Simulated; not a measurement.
**MoH+ (triplet): one geometry, many settings at distance Mo1–H2 = 2.017 Å**

What do other methods and options give for MoH+ (triplet) at this geometry, and how long do they take?

Computed with an electronic-structure code, Gaussian basis. Level: the settings change from run to run.

30 further runs of the same task are left out: 15 for a known fault of the program, 9 that didn't finish, 6 set aside as unsound or not needed.

## (1) The system

The geometry derives from a PBE0/def2-TZVP stationary point (not a proven minimum). One bond is set to the value named and the two fragments are kept rigid. No spin-orbit coupling is included. Elements past krypton take def2 core potentials.

2 atoms, charge 1, spin multiplicity 3.

Atoms are counted from 1 here; the program's logs count them from 0.

Bond lengths: Mo1–H2 2.017 Å.

## (2) CASSCF(4,5)/def2-SVP

The input, in.yaml:

```yaml
crystal:
  periodic: [false, false, false]
  atoms:
    - {symbol: Mo, position_ang: [0.000000, 0.000000, 0.000000]}
    - {symbol: H, position_ang: [0.000000, 0.000000, 2.017000]}
basis:
  gaussian: {orbitals: def2-SVP}
total_charge: 1
magnetization: {spin_polarized: false, initial_magnetization: 2}
correlation: {active_space: {window: {electrons: 4, orbitals: 5}}}
scf: {lower_state_search: light}
```

On the command line:

```console
$ dft run in.yaml --threads 1 --pin off --events-out ev --progress --plain --max-ram 2393MiB
```

Standard output, shortened:

```text
Functional definition: HF
  name "HF"
  cite "Fock, Z. Phys. 61, 126 (1930) doi:10.1007/BF01340294"
  parent pbe
[...]
378 factors; integrals over basis functions are off by at most 1.5e-3 eV
[...]
mean field -1842.81564829 eV, -67.7222259693 hartree, gradient 3.7e-6 eV, S^2 2.000000; 24 other end points of the search recorded, 0 dependent functions left out
reference -1842.81564829 eV, -67.7222259693 hartree; 8, 6 occupied and 28, 30 virtual orbitals, 378 factors
state -1843.74903972 eV, -67.7565274716 hartree
[...]
Total energy: -1843.74903972 eV, -67.7565274716 hartree
```

Wall time 6 s (1 thread of Arm Neoverse V1, shared host).

From the report: 100 determinants; active occupations 1.89, 1.00, 1.00, 0.11, 0.00.

## (3) MP2 on ROHF/def2-SVP

Changes to in.yaml since step 2:

```diff
@@ -9,3 +9,2 @@
 magnetization: {spin_polarized: false, initial_magnetization: 2}
-correlation: {active_space: {window: {electrons: 4, orbitals: 5}}}
-scf: {lower_state_search: light}
+correlation: {method: mp2, electrons: valence}
```

Same command.

Standard output, shortened:

```text
Functional definition: HF
  name "HF"
  cite "Fock, Z. Phys. 61, 126 (1930) doi:10.1007/BF01340294"
  parent pbe
[...]
378 factors; integrals over basis functions are off by at most 1.5e-3 eV
[...]
mean field -1842.81564829 eV, -67.7222259693 hartree, gradient 2.0e-6 eV, S^2 2.000000; 24 other end points of the search recorded, 0 dependent functions left out
[...]
unrestricted determinant -1843.89424388 eV, -67.7618636262 hartree, S^2 3.2784
reference -1842.81564829 eV, -67.7222259693 hartree; 8, 6 occupied and 28, 30 virtual orbitals, 378 factors
second order -5.66901486 eV of doubles, -0.09651537 eV of singles
Total energy: -1848.58117851 eV, -67.9341052970 hartree
```

Wall time 1.8 s (1 thread of Arm Neoverse V1, shared host).

## (4) CASSCF(6,7)/def2-SVP

The input, in.yaml:

```yaml
crystal:
  periodic: [false, false, false]
  atoms:
    - {symbol: Mo, position_ang: [0.000000, 0.000000, 0.000000]}
    - {symbol: H, position_ang: [0.000000, 0.000000, 2.017000]}
basis:
  gaussian: {orbitals: def2-SVP, fitting: {mean_field: def2-universal-jkfit}}
total_charge: 1
magnetization: {spin_polarized: false, initial_magnetization: 2}
correlation: {active_space: {window: {electrons: 6, orbitals: 7}}}
output: {forces: true}
```

The command is unchanged.

Standard output, shortened:

```text
Functional definition: HF
  name "HF"
  cite "Fock, Z. Phys. 61, 126 (1930) doi:10.1007/BF01340294"
  parent pbe
[...]
273 factors; integrals over basis functions are off by at most 4.0e-1 eV
[...]
mean field -1842.81641946 eV, -67.7222543093 hartree, gradient 2.7e-6 eV, S^2 2.000000; 24 other end points of the search recorded, 0 dependent functions left out
reference -1842.81641946 eV, -67.7222543093 hartree; 8, 6 occupied and 28, 30 virtual orbitals, 273 factors
state -1844.05065260 eV, -67.7676115405 hartree
the orbitals are reached from a further start. From the first start the search ends at -1844.03903530 eV, -67.7671846127 hartree
[...]
Total energy: -1844.05065260 eV, -67.7676115405 hartree
Atom 0 at     0.000000     0.000000     0.000000 Å, force     0.000000    -0.000000     2.064939 eV/Å
Atom 1 at     0.000000     0.000000     2.017000 Å, force    -0.000000     0.000000    -2.064939 eV/Å
Dipole moment:     0.000000    -0.000000    -0.513682 e Å
```

It took 7.5 s on 1 thread of Arm Neoverse V1, shared host.

From the report: 1,225 determinants; active occupations 1.89, 1.00, 1.00, 1.00, 1.00, 0.11, 0.00.

## (5) NEVPT2(2,6)/def2-SVP

The input, in.yaml:

```yaml
crystal:
  periodic: [false, false, false]
  atoms:
    - {symbol: Mo, position_ang: [0.000000, 0.000000, 0.000000]}
    - {symbol: H, position_ang: [0.000000, 0.000000, 2.017000]}
basis:
  gaussian: {orbitals: def2-SVP}
total_charge: 1
magnetization: {spin_polarized: false, initial_magnetization: 2}
correlation: {method: sc_nevpt2, electrons: outside_noble_gas, active_space: {window: {electrons: 2, orbitals: 6}}}
accuracy: high
output: {forces: true}
```

The command is unchanged.

Standard output, shortened:

```text
Functional definition: HF
  name "HF"
  cite "Fock, Z. Phys. 61, 126 (1930) doi:10.1007/BF01340294"
  parent pbe
[...]
679 factors; integrals over basis functions are off by at most 3.1e-9 eV
[...]
mean field -1842.81566967 eV, -67.7222267549 hartree, gradient 2.4e-8 eV, S^2 2.000000; 24 other end points of the search recorded, 0 dependent functions left out
reference -1842.81566967 eV, -67.7222267549 hartree; 8, 6 occupied and 28, 30 virtual orbitals, 679 factors
state -1842.90889300 eV, -67.7256526494 hartree
state -1842.90889300 eV, -67.7256526494 hartree; corrected -1844.76694423 eV, -67.7939347726 hartree
[...]
Total energy: -1844.76694423 eV, -67.7939347726 hartree
Atom 0 at     0.000000     0.000000     0.000000 Å, force    -0.000000    -0.000000     2.916037 eV/Å
Atom 1 at     0.000000     0.000000     2.017000 Å, force     0.000000     0.000000    -2.916037 eV/Å
Dipole moment:    -0.004818    -0.000034    -0.561899 e Å
```

Wall time 15 s (1 thread of Arm Neoverse V1, shared host).

From the report: 36 determinants; active occupations 1.00, 1.00, 0.00, 0.00, 0.00, 0.00.

## (6) CCSD(T) on UHF/def2-SVP

The input, in.yaml:

```yaml
crystal:
  periodic: [false, false, false]
  atoms:
    - {symbol: Mo, position_ang: [0.000000, 0.000000, 0.000000]}
    - {symbol: H, position_ang: [0.000000, 0.000000, 2.017000]}
basis:
  gaussian: {orbitals: def2-SVP}
total_charge: 1
magnetization: {spin_polarized: true, initial_magnetization: 2}
correlation: {method: ccsd_t, electrons: valence}
accuracy: high
```

The command is unchanged.

Standard output, shortened:

```text
Functional definition: HF
  name "HF"
  cite "Fock, Z. Phys. 61, 126 (1930) doi:10.1007/BF01340294"
  parent pbe
[...]
679 factors; integrals over basis functions are off by at most 3.1e-9 eV
[...]
mean field -1843.89426550 eV, -67.7618644206 hartree, gradient 2.1e-8 eV, S^2 3.278392; 38 other end points of the search recorded, 0 dependent functions left out
determinant -1843.89426550 eV, -67.7618644206 hartree, with singles and doubles -1850.01950186 eV, -67.9869627050 hartree
determinant -1843.64291384 eV, -67.7526274175 hartree, with singles and doubles -1849.93751262 eV, -67.9839496562 hartree
determinant -1843.39905864 eV, -67.7436659041 hartree, with singles and doubles -1849.51125147 eV, -67.9682848479 hartree
determinant -1843.07935470 eV, -67.7319170012 hartree, with singles and doubles -1849.26042813 eV, -67.9590672599 hartree
[...]
determinant -1840.57287381 eV, -67.6398055276 hartree, with singles and doubles -1847.27163290 eV, -67.8859803835 hartree
determinant -1843.89426550 eV, -67.7618644206 hartree, with singles and doubles -1850.16454756 eV, -67.9922930362 hartree
determinant -1843.64291384 eV, -67.7526274175 hartree, with singles and doubles -1850.07469599 eV, -67.9889910521 hartree
determinant -1843.39905864 eV, -67.7436659041 hartree, with singles and doubles -1849.58792338 eV, -67.9711024887 hartree
reference -1843.64291384 eV, -67.7526274175 hartree; 8, 6 occupied and 28, 30 virtual orbitals, 679 factors
second order -5.24926883 eV of doubles, -0.00000000 eV of singles
cycle   1  -6.43178214 eV  change    1.6e-8 eV  update   3.2e-6
[...]
cycle  27  -6.43178266 eV  change    1.2e-9 eV  update   1.3e-9
perturbative correction -0.74949227 eV, -0.0275433329 hartree
WARN: the results are in doubt because among natural orbitals the method converges to other amplitudes
Total energy: -1850.82418877 eV, -68.0165344036 hartree
In doubt: among natural orbitals the method converges to other amplitudes
```

It took 22 s on 1 thread of Arm Neoverse V1, shared host.

From the report: ⟨S²⟩ of the determinant 3.616 (pure triplet: 2.00); correlation -7.1813 eV; T1 0.081; largest double amplitude 0.19. The determinant is far from a pure spin state, so its energy mixes those of several spin states (harmless only where they are near-degenerate, as at dissociation). The program marks this result as in doubt; its last lines say why.

## (7) All runs side by side

Where basis and cores are those of an earlier FCI/def2-SVP run (-1845.7167 eV), and the state is the same kind, the miss against it is given. † marks a result that the program doubts.

```csv
level,correlated,functions,energy (eV),from FCI (meV),time
"CASSCF(4,5)/def2-SVP",,36,-1843.7490,1967.7,6 s
MP2 on ROHF/def2-SVP,valence,36,-1848.5812,,1.8 s
"CASSCF(6,7)/def2-SVP",,36,-1844.0507,1666.1,7.5 s
"NEVPT2(2,6)/def2-SVP",outside noble gas,36,-1844.7669,949.8,15 s
CCSD(T) on UHF/def2-SVP †,valence,36,-1850.8242,,22 s
```

## (8) What came out

```
quantity                            value
    runs                                5
quickest      MP2 on ROHF/def2-SVP, 1.8 s
 slowest  CCSD(T) on UHF/def2-SVP †, 22 s
```

Total energies in different bases, with other cores or another treatment of relativity can't be set against each other. CCSD(T) on UHF/def2-SVP † took 12 times as long as MP2 on ROHF/def2-SVP; the jobs differ in more than the method. Hartree-Fock, CASSCF and CASCI lack dynamic correlation by design.
